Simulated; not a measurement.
# HfO2: field gradients as cell or settings change, part 4 of 4

Aim: follow the field gradients at the nuclei of HfO2 through further changes. The cell is a structure deposited in the COD. Planned: ions relaxed at fixed cell; a check of preconditioner with grid with lower_state_search; functional r2SCAN at the relaxed positions; a check of xc.

DFT, PBE, plane-wave PAW, default files, scalar-relativistic, frozen cores, as far as a step names no other. Earlier steps stand in the parts before.

## 5. Settings changed: hamiltonian.xc = revpbe

input.yaml

```yaml
crystal:
  lattice:
    - [5.0598, 0.0, 0.0]
    - [0.0, 10.0172, 0.0]
    - [0.0, 0.0, 5.2276]
  atoms:
    - { symbol: Hf, position: [0.7466, 0.8841, 0.9656] }
    - { symbol: Hf, position: [0.2466, 0.6159, 0.0344] }
    - { symbol: Hf, position: [0.2534, 0.3841, 0.5344] }
    - { symbol: Hf, position: [0.7534, 0.1159, 0.4656] }
    - { symbol: Hf, position: [0.2534, 0.1159, 0.0344] }
    - { symbol: Hf, position: [0.7534, 0.3841, 0.9656] }
    - { symbol: Hf, position: [0.7466, 0.6159, 0.4656] }
    - { symbol: Hf, position: [0.2466, 0.8841, 0.5344] }
    - { symbol: O, position: [0.862, 0.796, 0.62] }
    - { symbol: O, position: [0.362, 0.704, 0.38] }
    - { symbol: O, position: [0.138, 0.296, 0.88] }
    - { symbol: O, position: [0.638, 0.204, 0.12] }
    - { symbol: O, position: [0.138, 0.204, 0.38] }
    - { symbol: O, position: [0.638, 0.296, 0.62] }
    - { symbol: O, position: [0.862, 0.704, 0.12] }
    - { symbol: O, position: [0.362, 0.796, 0.88] }
    - { symbol: O, position: [0.51, 0.977, 0.25] }
    - { symbol: O, position: [0.01, 0.523, 0.75] }
    - { symbol: O, position: [0.49, 0.477, 0.25] }
    - { symbol: O, position: [0.99, 0.023, 0.75] }
    - { symbol: O, position: [0.49, 0.023, 0.75] }
    - { symbol: O, position: [0.99, 0.477, 0.25] }
    - { symbol: O, position: [0.51, 0.523, 0.75] }
    - { symbol: O, position: [0.01, 0.977, 0.25] }
kpoints:
  mp_grid: { grid: [5, 3, 5] }
scf:
  occupations: { method: fermi_dirac, width: 0.02 }
hamiltonian:
  xc: revpbe
  pseudopotentials: { kind: paw, frozen_core: stored }
output:
  forces: true
  stress: true
  populations: true
  efg: { quadrupole_moments_barn: { Hf: 3.365, O: -0.02558 } }
```

The run is started by

```
dft run input.yaml --threads 4 --pin off --max-ram 8192MiB --backend cpu --events-out ev --progress --plain --runs-dir out
```

The program printed:

```text
Warning: RAYON_NUM_THREADS=4 ignored (pool sized by the plan → 4); use --threads N
Hf: output.efg is read without spin–orbit coupling, which moves field gradients at and beside such atoms by some per cent and up to a factor of two; PAW files take it under magnetization.noncollinear and magnetization.spin_orbit
Engine: dft, x86_64-unknown-linux-gnu
Pseudopotentials: kind: paw
Pseudopotential: Hf, paw, valence charge 26, recommended cutoff 420 eV (normal), Hf.paw
Pseudopotential: O, paw, valence charge 6, recommended cutoff 420 eV (normal), O.paw
Functional definition: revPBE
  parameter kappa = 1.245
  parameter beta = 0.06672455060314922
  exchange = pbe_x(kappa = kappa, mu = beta*pi^2/3)
  correlation = pbe_c(beta = beta)
Crystal: 24 atoms, lattice volume = 264.961 Å³
Basis set: ecut = 420 eV, 5213 PW (Γ), exchange–correlation on 72×144×72 points (8 copies of the dense FFT grid, shifted against one another)
Bands: 183, of which v1, the nominal top of the filled ones, is band 152 counted from 1 (151 counted from 0)
Symmetry: 8 space group operations
Space group: Pbca (ITA 61), of the structure as read, at distance tolerance 6.4e-5 Å
k-points: 18 of 75
Non-local potential: Hf, projectors of the file, l = 0: 3, l = 1: 2, l = 2: 2, l = 3: 3
Non-local potential: O, projectors of the file, l = 0: 2, l = 1: 2, l = 2: 1
PAW form: soft (Blöchl's): semilocal exchange-correlation on the pseudo side does not see the compensation charge
PAW frozen core: Hf, as the file was generated: the input asks for it (`frozen_core: stored`)
PAW frozen core: O, as the file was generated: the input asks for it (`frozen_core: stored`)
PAW one-centre angular grid: Hf, 590 points (default); XC on 64 Gauss nodes
PAW one-centre angular grid: O, 110 points (default); XC on 64 Gauss nodes
Initial density: superposition of atomic densities (neutral atoms: chi_scale 0, normalization atom), corrected by the library's trained network
Initial wavefunctions: pseudopotential atomic-orbital guess
Functional: x = revpbe(κ = 1.245, μ = 0.2195149727645171), c = pbe(β = 0.06672455060314922)
SCF iter   1: F=—  HF=-134982.178633 eV  |F-HF|=—  |Δ(HF+E_count)|=         —  Δρ=4.24e-3  dr2=3.80e-2  ethr=1.77e-3  ⟨swp⟩=5.6  Hψ=9991  notcnv=0  defer=226
preconditioner: auto → Resta (q_TF=auto, 2.792 Å⁻¹)  ε∞=5.5  [insulator: Δε(μ)=4.451 eV  Ē_g=18.199 eV  σ=0.020 eV  W_gap=1.00  n_scr=104 (ndim 8)  ℏωp=38.7 eV  f_vac=0.024  D(μ)=0.00/eV (n_scr^D=0)  ε∞_Penn≈5.5]
SCF iter   2: F=—  HF=-134982.178317 eV  |F-HF|=—  |Δ(HF+E_count)|=   3.16e-4  Δρ=2.07e-3  dr2=4.94e-3  ethr=1.25e-5  ⟨swp⟩=2.0  Hψ=6084  notcnv=0  defer=431
SCF iter   3: F=—  HF=-134982.180403 eV  |F-HF|=—  |Δ(HF+E_count)|=   2.09e-3  Δρ=9.26e-4  dr2=1.55e-3  ethr=1.63e-6  ⟨swp⟩=2.1  Hψ=3813  notcnv=0  defer=431
SCF iter   4: F=—  HF=-134982.181128 eV  |F-HF|=—  |Δ(HF+E_count)|=   7.25e-4  Δρ=1.69e-4  dr2=6.67e-5  ethr=5.08e-7  ⟨swp⟩=2.0  Hψ=5030  notcnv=0  defer=431
SCF iter   5: F=—  HF=-134982.181541 eV  |F-HF|=—  |Δ(HF+E_count)|=   4.13e-4  Δρ=1.00e-4  dr2=2.12e-5  ethr=2.19e-8  ⟨swp⟩=2.1  Hψ=5600  notcnv=0  defer=431
SCF iter   6: F=—  HF=-134982.181547 eV  |F-HF|=—  |Δ(HF+E_count)|=   6.88e-6  Δρ=2.81e-5  dr2=2.30e-6  ethr=6.99e-9  ⟨swp⟩=2.0  Hψ=5469  notcnv=0  defer=431
SCF iter   7: F=—  HF=-134982.181549 eV  |F-HF|=—  |Δ(HF+E_count)|=   1.22e-6  Δρ=2.38e-5  dr2=1.27e-6  ethr=7.56e-10  ⟨swp⟩=2.1  Hψ=5473  notcnv=0  defer=431
SCF iter   8: F=-134982.181549 eV  HF=-134982.181549 eV  |F-HF|=9.19e-8  |Δ(HF+E_count)|=   5.79e-8  Δρ=5.70e-6  dr2=7.54e-8  ethr=3.29e-11  ⟨swp⟩=9.8  Hψ=16293  notcnv=0
SCF 1 converged in 8 iterations: F = -134982.181549 eV  dr2 = 7.54e-8
SCF converged after 8 iterations
Free energy (F): -134982.181549 eV
Harris-Foulkes:  -134982.181549 eV  (|F-HF|=9.19e-8)
Internal energy: -134982.181549 eV  (E = F + TS)
E sigma→0 (E₀):  -134982.181549 eV
Fermi energy:    17.239724 eV
--- Per-component energies (eV) ---
  E_band       = 326.410122
  E_kinetic    = 6190.014658
  E_local      = -46773.330057  (includes V_loc(G=0)·N_el)
  E_nonlocal   = -9177.920626
  E_hartree    = 21445.257337
  E_xc         = -3592.308392
  E_vxc        = -3644.367849  (∫ρ·V_xc dr)
  E_paw        = -58032.284509  (= ΣΔE_a)
  E_vpaw       = 10841.471729  (= ΣTr[D̂ρ^β])
  E_aug_tail   = 0.039503  (compensation charges beyond the density's cutoff)
  E_ewald      = -45041.649464
  E_smearing   = -0.000000  (= −TS)
  E_closure    = -0.000000  (closes the sum)
  Σ components = -134982.181549   (vs F -134982.181549, Δ=0.00e0)
--- Forces (eV/Å), atoms counted from 1 ---
  atom   1  Hf     0.13059237     0.16138662     0.14119524
  atom   2  Hf     0.13059237    -0.16138662    -0.14119524
  atom   3  Hf    -0.13059237     0.16138662    -0.14119524
  atom   4  Hf    -0.13059237    -0.16138662     0.14119524
  atom   5  Hf    -0.13059237    -0.16138662    -0.14119524
  atom   6  Hf    -0.13059237     0.16138662     0.14119524
  atom   7  Hf     0.13059237    -0.16138662     0.14119524
  atom   8  Hf     0.13059237     0.16138662    -0.14119524
  atom   9  O     -0.01098938    -0.69887100    -0.21830722
  atom  10  O     -0.01098938     0.69887100     0.21830722
  atom  11  O      0.01098938    -0.69887100     0.21830722
  atom  12  O      0.01098938     0.69887100    -0.21830722
  atom  13  O      0.01098938     0.69887100     0.21830722
  atom  14  O      0.01098938    -0.69887100    -0.21830722
  atom  15  O     -0.01098938     0.69887100    -0.21830722
  atom  16  O     -0.01098938    -0.69887100     0.21830722
  atom  17  O     -0.43213205    -0.27494790     1.24445995
  atom  18  O     -0.43213205     0.27494790    -1.24445995
  atom  19  O      0.43213205    -0.27494790    -1.24445995
  atom  20  O      0.43213205     0.27494790     1.24445995
  atom  21  O      0.43213205     0.27494790    -1.24445995
  atom  22  O      0.43213205    -0.27494790     1.24445995
  atom  23  O     -0.43213205     0.27494790     1.24445995
  atom  24  O     -0.43213205    -0.27494790    -1.24445995
  max |Σ_I F_I| component: 0.00e0 eV/Å
--- Stress (GPa, compression-positive) ---
        7.356289       0.000000       0.000000
        0.000000      10.017689       0.000000
        0.000000       0.000000       9.463351
  P = ⅓ Tr σ = 8.9458 GPa (89.458 kbar)
--- PAW observables at the nuclei: V_zz in 10²¹ V/m², potentials from the cell's mean, atoms counted from 1 ---
  atom   1  Hf V_zz =   +13.872991   η = 0.4684   by run symmetry: allowed   C_q = +1128.7806 MHz
            electrostatic potential = -14180.450140 V   contact ρ = none
  atom   2  Hf V_zz =   +13.872991   η = 0.4684   by run symmetry: allowed   C_q = +1128.7806 MHz
            electrostatic potential = -14180.450140 V   contact ρ = none
  atom   3  Hf V_zz =   +13.872991   η = 0.4684   by run symmetry: allowed   C_q = +1128.7806 MHz
            electrostatic potential = -14180.450140 V   contact ρ = none
  atom   4  Hf V_zz =   +13.872991   η = 0.4684   by run symmetry: allowed   C_q = +1128.7806 MHz
            electrostatic potential = -14180.450140 V   contact ρ = none
  atom   5  Hf V_zz =   +13.872991   η = 0.4684   by run symmetry: allowed   C_q = +1128.7806 MHz
            electrostatic potential = -14180.450140 V   contact ρ = none
  atom   6  Hf V_zz =   +13.872991   η = 0.4684   by run symmetry: allowed   C_q = +1128.7806 MHz
            electrostatic potential = -14180.450140 V   contact ρ = none
  atom   7  Hf V_zz =   +13.872991   η = 0.4684   by run symmetry: allowed   C_q = +1128.7806 MHz
            electrostatic potential = -14180.450140 V   contact ρ = none
  atom   8  Hf V_zz =   +13.872991   η = 0.4684   by run symmetry: allowed   C_q = +1128.7806 MHz
            electrostatic potential = -14180.450140 V   contact ρ = none
  atom   9  O  V_zz =    -3.090607   η = 0.7374   by run symmetry: allowed   C_q = +1.9116 MHz
            electrostatic potential = -631.447836 V   contact ρ = none
  atom  10  O  V_zz =    -3.090607   η = 0.7374   by run symmetry: allowed   C_q = +1.9116 MHz
            electrostatic potential = -631.447836 V   contact ρ = none
  atom  11  O  V_zz =    -3.090607   η = 0.7374   by run symmetry: allowed   C_q = +1.9116 MHz
            electrostatic potential = -631.447836 V   contact ρ = none
  atom  12  O  V_zz =    -3.090607   η = 0.7374   by run symmetry: allowed   C_q = +1.9116 MHz
            electrostatic potential = -631.447836 V   contact ρ = none
  atom  13  O  V_zz =    -3.090607   η = 0.7374   by run symmetry: allowed   C_q = +1.9116 MHz
            electrostatic potential = -631.447836 V   contact ρ = none
  atom  14  O  V_zz =    -3.090607   η = 0.7374   by run symmetry: allowed   C_q = +1.9116 MHz
            electrostatic potential = -631.447836 V   contact ρ = none
  atom  15  O  V_zz =    -3.090607   η = 0.7374   by run symmetry: allowed   C_q = +1.9116 MHz
            electrostatic potential = -631.447836 V   contact ρ = none
  atom  16  O  V_zz =    -3.090607   η = 0.7374   by run symmetry: allowed   C_q = +1.9116 MHz
            electrostatic potential = -631.447836 V   contact ρ = none
  atom  17  O  V_zz =    -1.677430   η = 0.7763   by run symmetry: allowed   C_q = +1.0375 MHz
            electrostatic potential = -631.122513 V   contact ρ = none
  atom  18  O  V_zz =    -1.677430   η = 0.7763   by run symmetry: allowed   C_q = +1.0375 MHz
            electrostatic potential = -631.122513 V   contact ρ = none
  atom  19  O  V_zz =    -1.677430   η = 0.7763   by run symmetry: allowed   C_q = +1.0375 MHz
            electrostatic potential = -631.122513 V   contact ρ = none
  atom  20  O  V_zz =    -1.677430   η = 0.7763   by run symmetry: allowed   C_q = +1.0375 MHz
            electrostatic potential = -631.122513 V   contact ρ = none
  atom  21  O  V_zz =    -1.677430   η = 0.7763   by run symmetry: allowed   C_q = +1.0375 MHz
            electrostatic potential = -631.122513 V   contact ρ = none
  atom  22  O  V_zz =    -1.677430   η = 0.7763   by run symmetry: allowed   C_q = +1.0375 MHz
            electrostatic potential = -631.122513 V   contact ρ = none
  atom  23  O  V_zz =    -1.677430   η = 0.7763   by run symmetry: allowed   C_q = +1.0375 MHz
            electrostatic potential = -631.122513 V   contact ρ = none
  atom  24  O  V_zz =    -1.677430   η = 0.7763   by run symmetry: allowed   C_q = +1.0375 MHz
            electrostatic potential = -631.122513 V   contact ρ = none
--- Band table (eV; the first three rows and the last of 18) ---
  k-point 0: bands = ["-45.2538", "-45.2483", "-45.2393", "-45.2338", "-45.2332", "-45.2330", "-45.2321", "-45.2319", "-14.3163", "-14.2852", "-14.2813", "-14.2333", "-14.1868", "-14.1180", "-14.0845", "-14.0461", "-14.0277", "-14.0139", "-13.9875", "-13.9769", "-13.9731", "-13.9560", "-13.9508", "-13.9503", "-13.9419", "-13.9228", "-13.9007", "-13.8825", "-13.8627", "-13.8333", "-13.8283", "-13.8137", "-3.0683", "-2.4590", "-1.7014", "-1.5729", "-1.5138", "-1.4993", "-1.4376", "-1.4006", "-1.3483", "-1.0318", "-1.0043", "-0.9979", "-0.8862", "-0.8786", "-0.8159", "-0.6965", "4.8731", "4.8819", "4.8863", "4.8864", "4.8891", "4.8907", "4.8913", "4.8927", "4.8955", "4.8957", "4.8972", "4.8988", "4.9012", "4.9020", "4.9031", "4.9033", "4.9052", "4.9064", "4.9064", "4.9069", "4.9070", "4.9085", "4.9088", "4.9105", "4.9107", "4.9114", "4.9131", "4.9145", "4.9155", "4.9175", "4.9183", "4.9186", "4.9189", "4.9213", "4.9237", "4.9252", "4.9274", "4.9277", "4.9294", "4.9302", "4.9341", "4.9342", "4.9348", "4.9372", "4.9376", "4.9417", "4.9471", "4.9493", "4.9497", "4.9653", "4.9692", "4.9725", "4.9790", "4.9864", "4.9987", "5.0455", "9.8143", "9.8631", "9.8950", "9.9267", "10.0172", "10.5216", "10.5841", "10.6429", "10.8205", "10.9778", "11.2334", "11.3229", "11.4321", "11.6558", "11.8240", "11.8631", "11.9214", "12.0248", "12.0637", "12.2897", "12.3033", "12.8201", "12.9513", "13.0016", "13.0856", "13.1201", "13.2191", "13.2309", "13.2767", "13.2907", "13.4814", "13.7020", "13.8157", "13.8864", "14.0089", "14.1718", "14.2193", "14.2671", "14.4511", "14.4547", "14.4739", "14.6241", "14.8401", "14.8447", "14.9384", "14.9848", "15.0151", "15.0244", "19.7657", "20.0590", "20.3835", "20.4319", "20.5178", "20.5299", "20.6305", "20.7538", "20.9721", "21.0012", "21.0498", "21.1081", "21.3017", "21.5766", "21.6350", "21.6352", "21.8842", "21.9486", "22.1537", "22.5064", "22.5135", "22.5542", "22.5807", "22.6699", "22.6823", "22.9802", "23.1732", "23.4958", "23.6456", "23.6474", "23.6521"]
[... 3 lines left out ...]
--- Löwdin populations: 24 sites ---
  site symbol       q [e]
     0     Hf     24.5561
     1     Hf     24.5561
     2     Hf     24.5561
     3     Hf     24.5561
     4     Hf     24.5561
     5     Hf     24.5561
     6     Hf     24.5561
     7     Hf     24.5561
     8      O      6.6808
     9      O      6.6808
    10      O      6.6808
    11      O      6.6808
    12      O      6.6808
    13      O      6.6808
    14      O      6.6808
    15      O      6.6808
    16      O      6.6687
    17      O      6.6687
    18      O      6.6687
    19      O      6.6687
    20      O      6.6687
    21      O      6.6687
    22      O      6.6687
    23      O      6.6687
  spilling = 0.002484 (of n_electrons = 304.000000)
```

Run time: 8 s. Hardware: 4 threads of AMD EPYC 9R45 (Zen 5), shared host; peak memory 1.6 GiB.

At the end: gap on the mesh 4.42 eV, largest force 1.346 eV/Å, pressure 8.9 GPa.

Against step 1 (V_zz in 10²¹ V/m²):

```csv
site,atoms,"V_zz, PBE, rigid cores","V_zz, xc revpbe","η, PBE, rigid cores","η, xc revpbe"
Hf,"1, 2, 3, …",13.99,13.87,0.47,0.47
O9,"9, 10, 11, …",-3.01,-3.09,0.79,0.74
O17,"17, 18, 19, …",-1.69,-1.68,0.74,0.78
```

The sizes of the gradients above 0.15 moved by 0.9 % in the median, 2.7 % at the site that moves most (small gradients counted from 0.15; O9, -3.01 to -3.09).

## 6. Spectra that follow from step 4

These are for the changed cell of step 4 (functional r2SCAN at the relaxed positions, ions not relaxed; gap on the mesh 4.86 eV, largest force 0.054 eV/Å, pressure -0.2 GPa).

¹⁷O (I = 5/2, Q = -25.58 mb) at 7.05 T, Larmor frequency 40.7 MHz. Second-order quadrupolar shifts of the central transition; chemical shifts are not computed, so all sites share one zero.

```csv
site,count,C_Q (MHz),η,ν_Q (MHz),δ_QIS (ppm)
O9,8,1.87,0.49,0.281,-13.7
O17,8,1.00,0.66,0.150,-4.2
```

¹⁷O central transition, static powder:

(kHz, intensity): (-2.8, 0), (-2.5, 9), (-2.3, 13), (-2.0, 14), (-1.8, 15), (-1.5, 17), (-1.3, 19), (-1.0, 26), (-0.8, 55), (-0.5, 68), (-0.3, 94), (0.0, 100), (0.2, 68), (0.5, 30), (0.7, 23), (1.0, 13), (1.2, 8), (1.5, 0)

## 7. Outcome

The summary covers parts 1 to 4.

| quantity | value |
| --- | --- |
| state (step 1) | gap on the mesh 4.36 eV, largest force 1.325 eV/Å, pressure 5.2 GPa |
| V_zz by site, step 1 (10²¹ V/m²) | Hf 13.99, O9 -3.01, O17 -1.69 |
| largest C_Q in size, step 1 | 1139 MHz, ¹⁷⁷Hf at Hf |
| step 2 (ions relaxed at fixed cell) against step 1 | 9 % in the median, 22 % at the site that moves most (small gradients counted from 0.15; Hf, 13.99 to 10.88) |
| step 3 (scf.mixing.preconditioner = kerker_dos, kpoints.mp_grid.grid = [3, 2, 3], scf.lower_state_search = light) against step 1 | 0.0 % in the median, 0.3 % at the site that moves most (small gradients counted from 0.15; O17, -1.687 to -1.692); coarse settings |
| step 4 (functional r2SCAN) against step 2 | 3 % in the median, 6 % at the site that moves most (small gradients counted from 0.15; O17, -1.53 to -1.62) |
| step 5 (hamiltonian.xc = revpbe) against step 1 | 0.9 % in the median, 2.7 % at the site that moves most (small gradients counted from 0.15; O9, -3.01 to -3.09) |

Site Hf (7 O at 2.06–2.21 Å) carries the largest gradient. Relaxing moved atoms by up to 0.07 Å and single gradients by up to 22 % (gradients over 0.15 counted), so small moves matter. Going from PBE, rigid cores to r2SCAN, rigid cores moves the gradients by up to 6 %. For step 4: at 7.05 T the ¹⁷O line of the largest coupling listed spans about 1.3 kHz under magic-angle spinning and 3.9 kHz static, from the quadrupolar part alone (no shift anisotropy). At this cell the PBE pressure is 5 GPa, so with PBE the cell would grow if it were relaxed. The largest force is 1.3 eV/Å, so the atoms aren't at the calculated equilibrium and relaxing them would move these values. The gap, too, lacks spin–orbit coupling.

The gaps are Kohn-Sham values of a semilocal functional, not quasiparticle or optical gaps. Such gaps usually fall short of the measured ones.
